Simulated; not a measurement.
# TaRu: energy over volume and magnetic moment

A grid of calculations on TaRu (P4/mmm, No. 123; 2 atoms in the cell), to see where the energy is lowest and how it rises around there.

Program: an electronic-structure code. Level of theory: DFT PBEsol, scalar-relativistic, plane waves, PAW. These are calculated values, not measurements.

57 further runs of the same task are left out: 1 that didn't finish, 56 set aside as unsound or not needed.

### Step 1. The structure to begin with

The structure is tetragonal, space group P4/mmm (No. 123). Conventional cell: a = 3.053 Å, b = 3.053 Å, c = 3.389 Å, α = 90.00°, β = 90.00°, γ = 90.00°. Ta (site symmetry 4/mmm) has 8 Ru at 2.74 Å and 4 Ta at 3.05 Å as nearest neighbours. Around Ru (site symmetry 4/mmm) lie 8 Ta at 2.74 Å and 4 Ru at 3.05 Å.

Structure file:

```xyz
2
Lattice="3.0530 0.0000 0.0000 0.0000 3.0530 0.0000 0.0000 0.0000 3.3890" Properties=species:S:1:pos:R:3 pbc="T T T"
Ta    1.5265    1.5265    1.6945
Ru    0.0000    0.0000    0.0000
```

Source of the structure: the Crystallography Open Database.

### Step 2. Quick check of gap, pressure and forces

File input.yaml:

```yaml
crystal:
  lattice:
    - [3.053, 0.0, 0.0]
    - [0.0, 3.053, 0.0]
    - [0.0, 0.0, 3.389]
  atoms:
    - { symbol: Ta, position: [0.5, 0.5, 0.5] }
    - { symbol: Ru, position: [0.0, 0.0, 0.0] }
basis:
  ecutwfc: 420
kpoints:
  mp_grid: { grid: [6, 6, 6] }
hamiltonian:
  xc: pbesol
scf:
  occupations: { method: gaussian, width: 0.1 }
output:
  forces: true
  stress: true
  eigenvalues: true
```

Command:

```bash
dft run input.yaml --threads 2 --pin off --max-ram 4096MiB --backend cpu --events-out ev --progress --plain --runs-dir out
```

The program printed, cut to the lines that bear on the results:

```text
[...]
SCF converged after 6 iterations
Free energy (F): -15623.583713 eV
[...]
E sigma→0 (E₀):  -15623.578957 eV
Entropy (-TS):   -0.009512 eV (-4.756 meV/atom)
Fermi energy:    21.341028 eV
[...]
--- Forces (eV/Å), atoms counted from 1 ---
  atom   1  Ta     0.00000000    -0.00000000     0.00000000
  atom   2  Ru    -0.00000000     0.00000000     0.00000000
[...]
--- Stress (GPa, compression-positive) ---
       -5.946798       0.000000       0.000000
        0.000000      -5.946798       0.000000
        0.000000       0.000000      -4.620743
  P = ⅓ Tr σ = -5.5048 GPa (-55.048 kbar)
--- Band table (eV; the first three rows and the last of 40) ---
  k-point 0: bands = ["-51.6339", "-47.0198", "-21.6557", "-21.6068", "-21.6068", "-13.4382", "-13.3164", "-13.3164", "12.5960", "15.4106", "15.6261", "18.9033", "18.9033", "19.7558", "21.7210", "23.0681", "25.6336", "25.7489", "25.7489"]
[...]
```

It took 0.73 s on 2 threads of Intel Xeon Platinum 8488C (Sapphire Rapids), shared host; peak memory 0.34 GiB.

The probe gives pressure -5.5 GPa, largest force 0.00 eV/Å, gap on this mesh none (metal). The gap decides the next run's mesh: 14×14×12 points.

### Step 3. Full relaxation

Edit input.yaml of step 2 so:

```diff
@@ -11,3 +11,3 @@
 kpoints:
-  mp_grid: { grid: [6, 6, 6] }
+  mp_grid: { grid: [14, 14, 12] }
 hamiltonian:
@@ -20 +20,6 @@
   eigenvalues: true
+relax:
+  adjacent_minimum: "off"
+  f_tol: 0.005
+  max_steps: 80
+  cell: { stress_tol: 0.05 }
```

Command:

```bash
dft run input.yaml --threads 2 --pin off --max-ram 4096MiB --backend cpu --events-out ev --progress --plain --runs-dir out
```

The program printed:

```text
Warning: RAYON_NUM_THREADS=2 ignored (pool sized by the plan → 2); use --threads N
Engine: dft, x86_64-unknown-linux-gnu
Pseudopotentials: kind: paw
Pseudopotential: Ta, paw, valence charge 13, recommended cutoff 420 eV (normal), Ta.paw
Pseudopotential: Ru, paw, valence charge 16, recommended cutoff 420 eV (normal), Ru.paw
Functional definition: PBEsol
  exchange = pbesol_x
  correlation = pbesol_c
Crystal: 2 atoms, lattice volume = 31.588 Å³
Basis set: ecut = 420 eV, 643 PW (Γ), exchange–correlation on 48×48×48 points (8 copies of the dense FFT grid, shifted against one another)
Bands: 19, of which v1, the nominal top of the filled ones, is band 15 counted from 1 (14 counted from 0)
Symmetry: 16 space group operations
Space group: P4/mmm (ITA 123), of the structure as read, at distance tolerance 3.2e-5 Å
k-points: 252 of 2352
Non-local potential: Ta, projectors of the file, l = 0: 3, l = 1: 2, l = 2: 2, l = 3: 1
Non-local potential: Ru, projectors of the file, l = 0: 3, l = 1: 2, l = 2: 2, l = 3: 1
PAW form: soft (Blöchl's): semilocal exchange-correlation on the pseudo side does not see the compensation charge
PAW frozen core: Ta, regenerated for the run's functional, and the local potential with it (the file was generated under x = pbe(κ = 0.804, μ = 0.2195149727645171), c = pbe(β = 0.06672455060314922))
PAW frozen core: Ru, regenerated for the run's functional, and the local potential with it (the file was generated under x = pbe(κ = 0.804, μ = 0.2195149727645171), c = pbe(β = 0.06672455060314922))
PAW one-centre angular grid: Ta, 590 points (default); XC on 64 Gauss nodes
PAW one-centre angular grid: Ru, 590 points (default); XC on 64 Gauss nodes
Initial density: superposition of atomic densities (neutral atoms: chi_scale 0, normalization atom), corrected by the library's trained network
Initial wavefunctions: pseudopotential atomic-orbital guess
Functional: x = pbesol(κ = 0.804, μ = 0.12345679012345678), c = pbesol(β = 0.046)
SCF iter   1: F=—  HF=-15623.586035 eV  |F-HF|=—  |Δ(HF+E_count)|=         —  Δρ=8.80e-3  dr2=2.96e-2  ethr=1.77e-3  ⟨swp⟩=5.1  Hψ=20164  notcnv=0
preconditioner: auto → none  [metal: Δε(μ)=0.023 eV  Ē_g=5.568 eV  σ=0.100 eV  W_gap=0.13  n_scr=6 (ndim 8)  ℏωp=23.8 eV  f_vac=0.000  D(μ)=1.68/eV (n_scr^D=18)  sad-step TF]
SCF iter   2: F=—  HF=-15623.583907 eV  |F-HF|=—  |Δ(HF+E_count)|=   2.13e-3  Δρ=4.94e-3  dr2=1.04e-2  ethr=1.02e-4  ⟨swp⟩=1.4  Hψ=7009  notcnv=0
SCF iter   3: F=—  HF=-15623.582552 eV  |F-HF|=—  |Δ(HF+E_count)|=   1.36e-3  Δρ=6.71e-4  dr2=1.67e-4  ethr=3.58e-5  ⟨swp⟩=1.8  Hψ=5756  notcnv=0
SCF iter   4: F=—  HF=-15623.582530 eV  |F-HF|=—  |Δ(HF+E_count)|=   2.19e-5  Δρ=1.13e-4  dr2=1.48e-6  ethr=5.77e-7  ⟨swp⟩=2.0  Hψ=7400  notcnv=0
SCF iter   5: F=—  HF=-15623.582550 eV  |F-HF|=—  |Δ(HF+E_count)|=   2.02e-5  Δρ=1.96e-5  dr2=1.49e-7  ethr=5.10e-9  ⟨swp⟩=2.0  Hψ=8279  notcnv=0
SCF iter   6: F=-15623.582550 eV  HF=-15623.582550 eV  |F-HF|=2.66e-9  |Δ(HF+E_count)|=   3.86e-8  Δρ=3.37e-6  dr2=3.49e-9  ethr=3.45e-10  ⟨swp⟩=4.8  Hψ=17328  notcnv=0
the search or the solves at the SCF's close seem to have found levels that the self-consistency loop had missed (the run counts 2). By its estimate they hold under 1e-12 electrons; where the run keeps them, the occupations were computed again with them
SCF 1 converged in 6 iterations: F = -15623.582550 eV  dr2 = 3.49e-9
relax step   1: F+E_penalty+E_count = -15623.58254977 eV  Δ(F+E_penalty+E_count) = +0.000e0 eV  max|allowed force component| = 4.418e-29 eV/Å  Δτ_max = 0.0000 Å  P = -5.235 GPa  Ω = 31.588 Å³  (6 SCF iters, dr2 threshold 1.00e-7 eV, accepted)
Crystal: 2 atoms, lattice volume = 29.562 Å³
Basis set: ecut = 420 eV, 575 PW (Γ), exchange–correlation on 48×48×48 points (8 copies of the dense FFT grid, shifted against one another)
Initial density: handed on by an earlier stage of this run
Initial wavefunctions: those handed on with the density
iter 1 solved again at ethr=5.41e-4 eV; its pass at ethr=3.10e-3 eV (dr2=1.57e-1 eV) is discarded
SCF iter   1: F=—  HF=-15623.550213 eV  |F-HF|=—  |Δ(HF+E_count)|=         —  Δρ=1.69e-2  dr2=1.56e-1  ethr=5.41e-4  ⟨swp⟩=1.0  Hψ=26042  notcnv=0
preconditioner: auto → none  [metal: Δε(μ)=0.008 eV  Ē_g=5.948 eV  σ=0.100 eV  W_gap=0.04  n_scr=6 (ndim 8)  ℏωp=24.6 eV  f_vac=0.000  D(μ)=1.65/eV (n_scr^D=18)]
SCF iter   2: F=—  HF=-15623.534638 eV  |F-HF|=—  |Δ(HF+E_count)|=   1.56e-2  Δρ=6.65e-3  dr2=2.52e-2  ethr=5.36e-4  ⟨swp⟩=1.0  Hψ=4791  notcnv=0
SCF iter   3: F=—  HF=-15623.531243 eV  |F-HF|=—  |Δ(HF+E_count)|=   3.39e-3  Δρ=1.32e-3  dr2=7.33e-4  ethr=8.68e-5  ⟨swp⟩=1.2  Hψ=4862  notcnv=0
SCF iter   4: F=—  HF=-15623.531161 eV  |F-HF|=—  |Δ(HF+E_count)|=   8.24e-5  Δρ=2.35e-4  dr2=8.40e-6  ethr=2.53e-6  ⟨swp⟩=2.0  Hψ=7933  notcnv=0
SCF iter   5: F=—  HF=-15623.531177 eV  |F-HF|=—  |Δ(HF+E_count)|=   1.60e-5  Δρ=3.62e-5  dr2=2.26e-7  ethr=2.90e-8  ⟨swp⟩=2.3  Hψ=6298  notcnv=0
SCF iter   6: F=-15623.531177 eV  HF=-15623.531177 eV  |F-HF|=1.03e-9  |Δ(HF+E_count)|=   1.85e-8  Δρ=5.87e-6  dr2=3.45e-9  ethr=6.90e-10  ⟨swp⟩=5.1  Hψ=20984  notcnv=0
SCF 2 converged in 6 iterations: F = -15623.531177 eV  dr2 = 3.45e-9
relax step   2: F+E_penalty+E_count = -15623.53117691 eV  Δ(F+E_penalty+E_count) = +5.137e-2 eV  max|allowed force component| = 5.522e-30 eV/Å  Δτ_max = 0.0000 Å  P = +14.104 GPa  Ω = 29.562 Å³  energy of the carried Pulay correction = +7.290e-4 eV  (6 SCF iters, dr2 threshold 2.00e-7 eV, rejected (line search))
Crystal: 2 atoms, lattice volume = 31.016 Å³
Basis set: ecut = 420 eV, 595 PW (Γ), exchange–correlation on 48×48×48 points (8 copies of the dense FFT grid, shifted against one another)
iter 1 solved again at ethr=3.04e-4 eV; its pass at ethr=3.10e-3 eV (dr2=8.81e-2 eV) is discarded
SCF iter   1: F=—  HF=-15623.605192 eV  |F-HF|=—  |Δ(HF+E_count)|=         —  Δρ=1.23e-2  dr2=8.83e-2  ethr=3.04e-4  ⟨swp⟩=1.0  Hψ=29257  notcnv=0
preconditioner: auto → none  [metal: Δε(μ)=0.008 eV  Ē_g=5.728 eV  σ=0.100 eV  W_gap=0.05  n_scr=6 (ndim 8)  ℏωp=24.0 eV  f_vac=0.000  D(μ)=1.51/eV (n_scr^D=18)]
SCF iter   2: F=—  HF=-15623.595978 eV  |F-HF|=—  |Δ(HF+E_count)|=   9.21e-3  Δρ=4.48e-3  dr2=1.21e-2  ethr=3.04e-4  ⟨swp⟩=1.0  Hψ=4795  notcnv=0
SCF iter   3: F=—  HF=-15623.594182 eV  |F-HF|=—  |Δ(HF+E_count)|=   1.80e-3  Δρ=1.08e-3  dr2=4.90e-4  ethr=4.16e-5  ⟨swp⟩=1.3  Hψ=5094  notcnv=0
SCF iter   4: F=—  HF=-15623.594098 eV  |F-HF|=—  |Δ(HF+E_count)|=   8.43e-5  Δρ=2.10e-4  dr2=5.88e-6  ethr=1.69e-6  ⟨swp⟩=2.0  Hψ=7743  notcnv=0
SCF iter   5: F=—  HF=-15623.594117 eV  |F-HF|=—  |Δ(HF+E_count)|=   1.93e-5  Δρ=3.12e-5  dr2=3.91e-7  ethr=2.03e-8  ⟨swp⟩=2.1  Hψ=6588  notcnv=0
SCF iter   6: F=—  HF=-15623.594117 eV  |F-HF|=—  |Δ(HF+E_count)|=   3.15e-7  Δρ=5.02e-6  dr2=3.69e-9  ethr=1.35e-9  ⟨swp⟩=2.2  Hψ=6408  notcnv=0
SCF iter   7: F=—  HF=-15623.594117 eV  |F-HF|=—  |Δ(HF+E_count)|=  3.53e-10  Δρ=1.62e-6  dr2=5.23e-10  ethr=1.27e-11  ⟨swp⟩=2.0  Hψ=8154  notcnv=0
SCF iter   8: F=-15623.594117 eV  HF=-15623.594117 eV  |F-HF|=7.28e-12  |Δ(HF+E_count)|=  3.27e-11  Δρ=1.76e-7  dr2=6.19e-12  ethr=1.00e-12  ⟨swp⟩=4.3  Hψ=23156  notcnv=0
the search or the solves at the SCF's close seem to have found levels that the self-consistency loop had missed (the run counts 3). By its estimate they hold under 1e-12 electrons; where the run keeps them, the occupations were computed again with them
SCF 3 converged in 8 iterations: F = -15623.594117 eV  dr2 = 6.19e-12
relax step   3: F+E_penalty+E_count = -15623.59411660 eV  Δ(F+E_penalty+E_count) = -1.157e-2 eV  max|allowed force component| = 1.578e-30 eV/Å  Δτ_max = 0.0000 Å  P = -0.450 GPa  Ω = 31.016 Å³  energy of the carried Pulay correction = +2.015e-4 eV  (8 SCF iters, accepted)
Crystal: 2 atoms, lattice volume = 30.964 Å³
iter 1 solved again at ethr=3.53e-7 eV; its pass at ethr=3.10e-3 eV (dr2=1.02e-4 eV) is discarded
SCF iter   1: F=—  HF=-15623.594213 eV  |F-HF|=—  |Δ(HF+E_count)|=         —  Δρ=4.23e-4  dr2=1.00e-4  ethr=3.53e-7  ⟨swp⟩=2.0  Hψ=24543  notcnv=0
preconditioner: auto → none  [metal: Δε(μ)=0.019 eV  Ē_g=5.695 eV  σ=0.100 eV  W_gap=0.11  n_scr=6 (ndim 8)  ℏωp=24.1 eV  f_vac=0.000  D(μ)=1.54/eV (n_scr^D=18)]
SCF iter   2: F=—  HF=-15623.594223 eV  |F-HF|=—  |Δ(HF+E_count)|=   9.72e-6  Δρ=1.58e-4  dr2=1.41e-5  ethr=3.45e-7  ⟨swp⟩=1.0  Hψ=4796  notcnv=0
SCF iter   3: F=—  HF=-15623.594221 eV  |F-HF|=—  |Δ(HF+E_count)|=   2.07e-6  Δρ=4.40e-5  dr2=8.18e-7  ethr=4.87e-8  ⟨swp⟩=1.1  Hψ=4811  notcnv=0
iter 4 did not close the SCF: its close was put off for the readings that it lacked (scf_convergence_deferred on its scf_iter line)
SCF iter   4: F=-15623.594221 eV  HF=-15623.594221 eV  |F-HF|=9.66e-9  |Δ(HF+E_count)|=   1.20e-7  Δρ=8.29e-6  dr2=1.58e-8  ethr=2.82e-9  ⟨swp⟩=2.1  Hψ=6582  notcnv=0
iter 5 did not close the SCF: its close was put off for the readings that it lacked (scf_convergence_deferred on its scf_iter line)
SCF iter   5: F=-15623.594221 eV  HF=-15623.594221 eV  |F-HF|=8.06e-10  |Δ(HF+E_count)|=   5.52e-9  Δρ=2.13e-6  dr2=1.15e-9  ethr=5.44e-11  ⟨swp⟩=2.0  Hψ=8197  notcnv=0
SCF iter   6: F=-15623.594221 eV  HF=-15623.594221 eV  |F-HF|=1.27e-11  |Δ(HF+E_count)|=  1.86e-10  Δρ=3.39e-7  dr2=1.86e-11  ethr=3.96e-12  ⟨swp⟩=1.1  Hψ=12818  notcnv=0
SCF 4 converged in 6 iterations: F = -15623.594221 eV  dr2 = 1.86e-11
relax step   4: F+E_penalty+E_count = -15623.59422063 eV  Δ(F+E_penalty+E_count) = -1.040e-4 eV  max|allowed force component| = 1.144e-29 eV/Å  Δτ_max = 0.0000 Å  P = +0.015 GPa  Ω = 30.964 Å³  energy of the carried Pulay correction = +2.204e-4 eV  (6 SCF iters, dr2 threshold 2.00e-7 eV, accepted)
Initial wavefunctions: pseudopotential atomic-orbital guess (no wavefunctions were taken with the density)
iter 1 solved again at ethr=2.98e-8 eV; its pass at ethr=3.10e-3 eV (dr2=8.63e-6 eV) is discarded
SCF iter   1: F=—  HF=-15623.593984 eV  |F-HF|=—  |Δ(HF+E_count)|=         —  Δρ=4.25e-5  dr2=7.90e-8  ethr=2.98e-8  ⟨swp⟩=3.1  Hψ=34540  notcnv=0
preconditioner: auto → none  [metal: Δε(μ)=0.022 eV  Ē_g=5.696 eV  σ=0.100 eV  W_gap=0.12  n_scr=6 (ndim 8)  ℏωp=24.1 eV  f_vac=0.000  D(μ)=1.54/eV (n_scr^D=18)]
SCF iter   2: F=—  HF=-15623.594003 eV  |F-HF|=—  |Δ(HF+E_count)|=   1.88e-5  Δρ=2.00e-5  dr2=1.47e-8  ethr=2.73e-10  ⟨swp⟩=2.1  Hψ=8129  notcnv=0
SCF iter   3: F=—  HF=-15623.594003 eV  |F-HF|=—  |Δ(HF+E_count)|=   9.56e-9  Δρ=2.91e-6  dr2=5.98e-10  ethr=5.08e-11  ⟨swp⟩=2.5  Hψ=8445  notcnv=0
iter 4 did not close the SCF: its close was put off for the readings that it lacked (scf_convergence_deferred on its scf_iter line)
SCF iter   4: F=-15623.594003 eV  HF=-15623.594003 eV  |F-HF|=7.28e-12  |Δ(HF+E_count)|=  3.07e-10  Δρ=4.90e-7  dr2=1.97e-11  ethr=2.06e-12  ⟨swp⟩=2.9  Hψ=8705  notcnv=0
iter 5 did not close the SCF: its close was put off for the readings that it lacked (scf_convergence_deferred on its scf_iter line)
SCF iter   5: F=-15623.594003 eV  HF=-15623.594003 eV  |F-HF|=1.09e-11  |Δ(HF+E_count)|=  5.46e-12  Δρ=6.57e-8  dr2=1.22e-12  ethr=1.00e-12  ⟨swp⟩=1.0  Hψ=4788  notcnv=0
iter 6 did not close the SCF: its close was put off for the readings that it lacked (scf_convergence_deferred on its scf_iter line)
SCF iter   6: F=-15623.594003 eV  HF=-15623.594003 eV  |F-HF|=3.64e-12  |Δ(HF+E_count)|=  9.09e-12  Δρ=9.27e-9  dr2=2.36e-14  ethr=1.00e-12  ⟨swp⟩=1.0  Hψ=4788  notcnv=0
iter 7 did not close the SCF: its close was put off for the readings that it lacked (scf_convergence_deferred on its scf_iter line)
SCF iter   7: F=-15623.594003 eV  HF=-15623.594003 eV  |F-HF|=0.00e0  |Δ(HF+E_count)|=  1.82e-12  Δρ=2.85e-9  dr2=2.51e-15  ethr=1.00e-12  ⟨swp⟩=1.0  Hψ=4788  notcnv=0
SCF iter   8: F=-15623.594003 eV  HF=-15623.594003 eV  |F-HF|=3.64e-12  |Δ(HF+E_count)|=    0.00e0  Δρ=7.74e-10  dr2=1.97e-16  ethr=1.00e-12  ⟨swp⟩=2.8  Hψ=14601  notcnv=0
SCF 5 converged in 8 iterations: F = -15623.594003 eV  dr2 = 1.97e-16
relax step   5: F+E_penalty+E_count = -15623.59400322 eV  Δ(F+E_penalty+E_count) = +2.174e-4 eV  max|allowed force component| = 1.893e-29 eV/Å  Δτ_max = 0.0000 Å  P = +0.014 GPa  Ω = 30.964 Å³  stress off target by 1.98e-2 GPa  SCF on the basis re-selected at this cell (its energy is not comparable with the rows above)  (8 SCF iters)
basis re-selected at this cell: Δ(F+E_penalty+E_count) = +2.174e-4 eV, ΔP = -0.001 GPa vs the last step (what re-selecting the basis moved, of the pressure what is left beyond the Pulay correction that the steps carried, after the strain that the cell walked since its last selection, with what the two solves' SCF thresholds leave and, on support functions, any second-order correction that the steps lacked; it is no measure of the basis error at this ecutwfc). This SCF's stress stands 1.98e-2 GPa from its target on what of the cell is left free (relax.cell.stress_tol is 5.00e-2 GPa) and its largest allowed force component is 1.89e-29 eV/Å (relax.f_tol is 5.00e-3 eV/Å): within both
SCF converged after 8 iterations
Free energy (F): -15623.594003 eV
Harris-Foulkes:  -15623.594003 eV  (|F-HF|=3.64e-12)
Internal energy: -15623.586306 eV  (E = F + TS)
E sigma→0 (E₀):  -15623.590155 eV
Entropy (-TS):   -0.007697 eV (-3.848 meV/atom)
Fermi energy:    21.742774 eV
--- Per-component energies (eV) ---
  E_band       = -161.340108
  E_kinetic    = 881.775858
  E_local      = -1895.240920  (includes V_loc(G=0)·N_el)
  E_nonlocal   = 362.175451
  E_hartree    = 635.665261
  E_xc         = -407.197310
  E_vxc        = -443.446119  (∫ρ·V_xc dr)
  E_paw        = -11672.180599  (= ΣΔE_a)
  E_vpaw       = -337.934832  (= ΣTr[D̂ρ^β])
  E_aug_tail   = -0.000068  (compensation charges beyond the density's cutoff)
  E_ewald      = -3529.050920
  E_core_change = 0.466942  (= ΣΔE_core)
  E_smearing   = -0.007697  (= −TS)
  E_closure    = -0.000000  (closes the sum)
  Σ components = -15623.594003   (vs F -15623.594003, Δ=0.00e0)
--- Forces (eV/Å), atoms counted from 1 ---
  atom   1  Ta     0.00000000    -0.00000000     0.00000000
  atom   2  Ru    -0.00000000     0.00000000     0.00000000
  max |Σ_I F_I| component: 2.52e-29 eV/Å
--- Stress (GPa, compression-positive) ---
        0.019810      -0.000000       0.000000
       -0.000000       0.019810      -0.000000
        0.000000      -0.000000       0.001433
  P = ⅓ Tr σ = 0.0137 GPa (0.137 kbar)
--- Band table (eV; the first three rows and the last of 252) ---
  k-point 0: bands = ["-51.0937", "-46.5129", "-21.1258", "-21.0706", "-21.0706", "-12.9531", "-12.7964", "-12.7964", "12.9940", "15.7522", "15.9986", "19.3608", "19.3608", "20.3110", "22.1572", "23.6477", "26.2443", "26.3694", "26.3694"]
  k-point 1: bands = ["-51.0934", "-46.5129", "-21.1279", "-21.0698", "-21.0698", "-12.9673", "-12.7974", "-12.7974", "13.1303", "15.8467", "16.0659", "19.3842", "19.3842", "20.3481", "21.9922", "23.6219", "25.9756", "25.9756", "26.1634"]
  k-point 2: bands = ["-51.0923", "-46.5128", "-21.1337", "-21.0676", "-21.0676", "-13.0058", "-12.7999", "-12.7999", "13.5271", "16.1098", "16.2654", "19.4561", "19.4561", "20.4539", "21.5382", "23.5104", "25.1254", "25.1254", "25.9403"]
  k-point 251: bands = ["-51.0608", "-46.4614", "-21.2204", "-21.2204", "-21.1271", "-13.2496", "-13.2496", "-13.0584", "17.8362", "18.3245", "18.3245", "18.4437", "19.1750", "19.1750", "21.4164", "22.1473", "25.5506", "27.1458", "29.5369"]
--- Relaxed structure (4 steps of the walk, 3 accepted, 1 SCFs on fresh bases) ---
  F+E_penalty+E_count = -15623.59400322 eV   max|allowed force component| = 1.893e-29 eV/Å   (the final SCF, on the basis selected at the relaxed cell)
  cell:  # Å, volume = 30.9636 Å³
    - [3.0234565504942084, -4.650135123528703e-35, 0.0]
    - [-4.650135123528703e-35, 3.0234565504942084, 0.0]
    - [0.0, 0.0, 3.3872292744937424]
  atoms:
    - { symbol: Ta, position: [0.5, 0.5, 0.5000000000000001] }
    - { symbol: Ru, position: [3.942699689623395e-36, 3.0802341325182775e-38, 0.0] }
```

It took 15 s on 2 threads of Intel Xeon Platinum 8488C (Sapphire Rapids), shared host; peak memory 0.51 GiB.

The steps of the relaxation:

```
step  E - E(step 1) (eV/cell)  largest force component (eV/Å)  pressure (GPa)  volume (Å³)
   1                   0.0000                          0.0000           -5.23        31.59
   2                   0.0514                          0.0000           14.10        29.56
   3                  -0.0116                          0.0000           -0.45        31.02
   4                  -0.0117                          0.0000            0.01        30.96
   5                  -0.0115                          0.0000            0.01        30.96
```

Step 1 is the start. Step 5 repeats the geometry before it on a plane-wave basis chosen anew for that cell, so its energy need not be comparable with the rows above. Step 2 was tried and not accepted.

|  | before | after | change |
| --- | --- | --- | --- |
| a (Å) | 3.053 | 3.023 | -1.0 % |
| b (Å) | 3.053 | 3.023 | -1.0 % |
| c (Å) | 3.389 | 3.387 | -0.1 % |
| volume (Å³/atom) | 15.79 | 15.48 | -2.0 % |
| shortest distance (Å) | 2.744 | 2.727 | -0.6 % |
| space group (0.01 Å) | P4/mmm | P4/mmm | same |

Forces and stress were held to the start's 16 operations: a distortion of lower symmetry was not tested.

### Step 4. Reference run

File input.yaml:

```yaml
crystal:
  lattice:
    - [3.0234565505, 0.0, 0.0]
    - [0.0, 3.0234565505, 0.0]
    - [0.0, 0.0, 3.3872292745]
  atoms:
    - { symbol: Ta, position: [0.5, 0.5, 0.5] }
    - { symbol: Ru, position: [0.0, 0.0, 0.0] }
basis:
  ecutwfc: 420
kpoints:
  mp_grid: { grid: [16, 16, 14] }
hamiltonian:
  xc: pbesol
scf:
  occupations: { method: gaussian, width: 0.15 }
output:
  forces: true
  stress: true
  eigenvalues: true
```

Command:

```bash
dft run input.yaml --threads 2 --pin off --max-ram 4096MiB --backend cpu --events-out ev --progress --plain --runs-dir out
```

The program printed, cut to the lines that bear on the results:

```text
Warning: RAYON_NUM_THREADS=2 ignored (pool sized by the plan → 2); use --threads N
[...]
[... 4 set-up lines as earlier in the session ...]
[...]
Crystal: 2 atoms, lattice volume = 30.964 Å³
[...]
--- Stress (GPa, compression-positive) ---
        0.185376       0.000000       0.000000
        0.000000       0.185376       0.000000
        0.000000       0.000000       0.059647
  P = ⅓ Tr σ = 0.1435 GPa (1.435 kbar)
--- Band table (eV; the first three rows and the last of 360) ---
  k-point 0: bands = ["-51.1020", "-46.5092", "-21.1393", "-21.0753", "-21.0753", "-12.9496", "-12.7933", "-12.7933", "12.9939", "15.7482", "15.9998", "19.3566", "19.3566", "20.3088", "22.1582", "23.6432", "26.2452", "26.3698", "26.3698"]
[...]
```

Run time: 4.3 s. Hardware: 2 threads of Intel Xeon Platinum 8488C (Sapphire Rapids), shared host; peak memory 0.52 GiB.

### Step 5. Plan of the scan

The energy is mapped over volume and a fixed ferromagnetic moment.

First coordinate, volume per atom: 9 values from 12.70 to 18.27 Å³. Second coordinate, total spin moment of the cell, held fixed: 11 values from 0.00 to 1.50 μB.

Nothing else is relaxed (shape and fractional coordinates fixed). Points are written as (first, second).

Below, 8 of the grid's runs; all are launched alike.

(Part 1 of 2 ends here.)
